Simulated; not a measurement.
**C4H6Si: reading failed and doubtful runs**

3 inputs were typed for C4H6Si. Each is run as it stands; the log then has to tell whether the result can be used.

Method: the settings change from run to run; program: unnamed code, Gaussian basis.

## Step 1: The relaxed structure

An earlier PBE0-D4 in a triple-zeta def2 set relaxation fixed the geometry.

SMILES `C1=C[SiH2]C=C1`, 11 atoms, charge 0, spin multiplicity 1.

Atoms are counted from 1 here; the program's logs count them from 0.

Bond lengths: C1–C2 1.342 Å, C1–C5 1.477 Å, C1–H6 1.087 Å, C2–Si3 1.863 Å, C2–H7 1.082 Å, Si3–C4 1.863 Å, Si3–H8 1.489 Å, Si3–H9 1.489 Å, C4–C5 1.342 Å, C4–H10 1.082 Å, C5–H11 1.087 Å. Angles: C2–C1–C5 117.1°, C2–C1–H6 123.5°, C5–C1–H6 119.5°, C1–C2–Si3 106.5°, C1–C2–H7 122.5°, Si3–C2–H7 131.0°, C2–Si3–C4 92.8°, C2–Si3–H8 113.9°, C2–Si3–H9 113.9°, C4–Si3–H8 113.9°, C4–Si3–H9 113.9°, H8–Si3–H9 108.2°, Si3–C4–C5 106.5°, Si3–C4–H10 131.0°, C5–C4–H10 122.5°, C1–C5–C4 117.1°, C1–C5–H11 119.5°, C4–C5–H11 123.5°.

Geometry (Å):

```mol
C4H6Si
  3D, bonds by distance, orders not assigned

 11 11  0  0  0  0  0  0  0  0999 V2000
   -1.1392    0.6584   -0.1958 C   0  0
   -0.8289    0.2309    1.0378 C   0  0
    0.8154   -0.6338    0.9014 Si  0  0
    0.9345   -0.3142   -0.9298 C   0  0
   -0.1738    0.3600   -1.2729 C   0  0
   -2.0506    1.2029   -0.4304 H   0  0
   -1.4723    0.4015    1.8909 H   0  0
    0.7675   -2.0780    1.2587 H   0  0
    1.8996    0.0058    1.6960 H   0  0
    1.6993   -0.5790   -1.6480 H   0  0
   -0.3863    0.6884   -2.2873 H   0  0
  1  2  8  0
  2  3  8  0
  3  4  8  0
  4  5  8  0
  1  6  8  0
  2  7  8  0
  3  8  8  0
  3  9  8  0
  4 10  8  0
  5 11  8  0
  1  5  8  0
M  END
```

## Step 2: Attempt 1

Contents of in.yaml:

```yaml
crystal:
  periodic: [false, false, false]
  atoms:
    - {symbol: C, position_ang: [-1.139180, 0.658424, -0.195778]}
    - {symbol: C, position_ang: [-0.828894, 0.230918, 1.037782]}
    - {symbol: Si, position_ang: [0.815359, -0.633766, 0.901448]}
    - {symbol: C, position_ang: [0.934531, -0.314177, -0.929807]}
    - {symbol: C, position_ang: [-0.173821, 0.360031, -1.272897]}
    - {symbol: H, position_ang: [-2.050560, 1.202856, -0.430422]}
    - {symbol: H, position_ang: [-1.472293, 0.401493, 1.890877]}
    - {symbol: H, position_ang: [0.767546, -2.078037, 1.258731]}
    - {symbol: H, position_ang: [1.899595, 0.005761, 1.695986]}
    - {symbol: H, position_ang: [1.699337, -0.578952, -1.647995]}
    - {symbol: H, position_ang: [-0.386318, 0.688449, -2.287324]}
basis:
  gaussian: {orbitals: x2c-TZVPPall}
total_charge: -1
magnetization: {spin_polarized: true, initial_magnetization: 1}
hamiltonian: {xc: {name: HF}}
correlation: {method: mp2, frozen_orbitals: {C: 9}}
scf: {lower_state_search: off}
output: {forces: true}
```

On the command line:

```console
$ dft run in.yaml --threads 4 --pin off --events-out ev --progress --plain --max-ram 10444MiB
```

Standard output:

```text
Functional definition: HF
  name "HF"
  cite "Fock, Z. Phys. 61, 126 (1930) doi:10.1007/BF01340294"
  parent pbe
  exchange = exact_x
  correlation = 0
these checks for a lower state are left out or cut short: starts, cluster_reference, orbital_swaps, neighbouring_geometries, increment
Error: "frozen_orbitals" has no count for Si
```

Wall time 0.05 s (4 threads of Intel Xeon at 2.60GHz, shared host).

Diagnosis: The program refused the input. Frozen orbitals are typed for one element alone, and the program wants a count for each. It also asks for charge -1 and multiplicity 2, another species or state than the molecule above. Cure: leave frozen_orbitals out, or give every element a count that its core really has, and set charge and spin to those of the species named.

## Step 3: Attempt 2

Contents of in.yaml:

```yaml
crystal:
  periodic: [false, false, false]
  atoms:
    - {symbol: C, position_ang: [-1.139180, 0.658424, -0.195778]}
    - {symbol: C, position_ang: [-0.828894, 0.230918, 1.037782]}
    - {symbol: Si, position_ang: [0.815359, -0.633766, 0.901448]}
    - {symbol: C, position_ang: [0.934531, -0.314177, -0.929807]}
    - {symbol: C, position_ang: [-0.173821, 0.360031, -1.272897]}
    - {symbol: H, position_ang: [-2.050560, 1.202856, -0.430422]}
    - {symbol: H, position_ang: [-1.472293, 0.401493, 1.890877]}
    - {symbol: H, position_ang: [0.767546, -2.078037, 1.258731]}
    - {symbol: H, position_ang: [1.899595, 0.005761, 1.695986]}
    - {symbol: H, position_ang: [1.699337, -0.578952, -1.647995]}
    - {symbol: H, position_ang: [-0.386318, 0.688449, -2.287324]}
basis:
  gaussian: {orbitals: def2-SVPD}
total_charge: 3
magnetization: {spin_polarized: true, initial_magnetization: 1}
hamiltonian: {xc: {name: SPW92}}
accuracy: high
output: {forces: true}
```

Same command.

Standard output, shortened:

```text
Functional definition: SPW92
  name "SPW92"
  cite "Dirac, Proc. Camb. Phil. Soc. 26, 376 (1930) doi:10.1017/S0305004100016108"
  cite "Slater, Phys. Rev. 81, 385 (1951) doi:10.1103/PhysRev.81.385"
  cite "Perdew & Wang, Phys. Rev. B 45, 13244 (1992) doi:10.1103/PhysRevB.45.13244"
[...]
3052 factors; integrals over basis functions are off by at most 3.7e-9 eV
[...]
mean field -11998.08943946 eV, -440.9216543030 hartree, gradient 6.4e-8 eV, S^2 0.753833; 10 other end points of the search recorded, 0 dependent functions left out
[...]
reference -11998.08944565 eV, -440.9216545305 hartree; 21, 20 occupied and 131, 132 virtual orbitals, 3052 factors
Total energy: -11998.08944565 eV, -440.9216545305 hartree
Atom 0 at    -1.139180     0.658424    -0.195778 Å, force    -0.257989     1.411773    -6.059300 eV/Å
Atom 1 at    -0.828894     0.230918     1.037782 Å, force     1.754410    -1.677521     3.451638 eV/Å
Atom 2 at     0.815359    -0.633766     0.901448 Å, force    -0.306079     0.237521    -0.340122 eV/Å
Atom 3 at     0.934531    -0.314177    -0.929807 Å, force     3.102969    -2.094533     1.946776 eV/Å
Atom 4 at    -0.173821     0.360031    -1.272897 Å, force    -5.441694     3.014333    -0.275164 eV/Å
Atom 5 at    -2.050560     1.202856    -0.430422 Å, force    -1.035531     0.633916    -0.339858 eV/Å
Atom 6 at    -1.472293     0.401493     1.890877 Å, force    -0.859658     0.207265     1.237729 eV/Å
Atom 7 at     0.767546    -2.078037     1.258731 Å, force     0.444839    -2.113768     0.984268 eV/Å
Atom 8 at     1.899595     0.005761     1.695986 Å, force     1.796168     0.373693     1.506267 eV/Å
Atom 9 at     1.699337    -0.578952    -1.647995 Å, force     1.109741    -0.401638    -0.959776 eV/Å
Atom 10 at    -0.386318     0.688449    -2.287324 Å, force    -0.307175     0.408958    -1.152458 eV/Å
Dipole moment:     0.124314    -0.096525     0.138155 e Å
```

Run time: 10 s. Hardware: 4 threads of Intel Xeon at 2.60GHz, shared host; peak memory 0.75 GiB.

Diagnosis: The run converged, but a converged run isn't a right one. The charge is far from anything that the molecule holds. The typed spin has to follow the charge. It asks for charge +3; the species has 0. Its energy belongs to another ion. To mend it, type the charge that the molecule really has.

## Step 4: Attempt 3

Contents of in.yaml:

```yaml
crystal:
  periodic: [false, false, false]
  atoms:
    - {symbol: C, position_ang: [-1.139180, 0.658424, -0.195778]}
    - {symbol: C, position_ang: [-0.828894, 0.230918, 1.037782]}
    - {symbol: Si, position_ang: [0.815359, -0.633766, 0.901448]}
    - {symbol: C, position_ang: [0.934531, -0.314177, -0.929807]}
    - {symbol: C, position_ang: [-0.173821, 0.360031, -1.272897]}
    - {symbol: H, position_ang: [-2.050560, 1.202856, -0.430422]}
    - {symbol: H, position_ang: [-1.472293, 0.401493, 1.890877]}
    - {symbol: H, position_ang: [0.767546, -2.078037, 1.258731]}
    - {symbol: H, position_ang: [1.899595, 0.005761, 1.695986]}
    - {symbol: H, position_ang: [1.699337, -0.578952, -1.647995]}
    - {symbol: H, position_ang: [-0.386318, 0.688449, -2.287324]}
basis:
  gaussian: {orbitals: cc-pVTZ-DK}
hamiltonian: {xc: {name: SPW92}}
accuracy: high
kpoints: {mp_grid: {grid: [2, 2, 2]}}
output: {forces: true}
```

Same command.

Standard output:

```text
Error: invalid value for `basis.gaussian`: such a run doesn't read kpoints; remove what it names
```

It took 0.05 s on 4 threads of Intel Xeon at 2.60GHz, shared host.

**Diagnosis.** The program refused the input. The input holds a key that doesn't belong there. 

## Step 5: How the tries ended

```csv
attempt,level,ended,cause,time
1,MP2/x2c-TZVPPall,refused,"frozen orbitals are typed for one element alone, and the program wants a count for each",0.05 s
2,SPW92/def2-SVPD,converged,the charge is far from anything that the molecule holds,10 s
3,SPW92/cc-pVTZ-DK,refused,the input holds a key that doesn't belong there,0.05 s
```

**Reading.** 2 refused, 1 converged. A refusal costs next to no computing time. The dangerous case is the input that converges on a wrong geometry, charge, spin, basis or grid: often only a look at the input shows it.
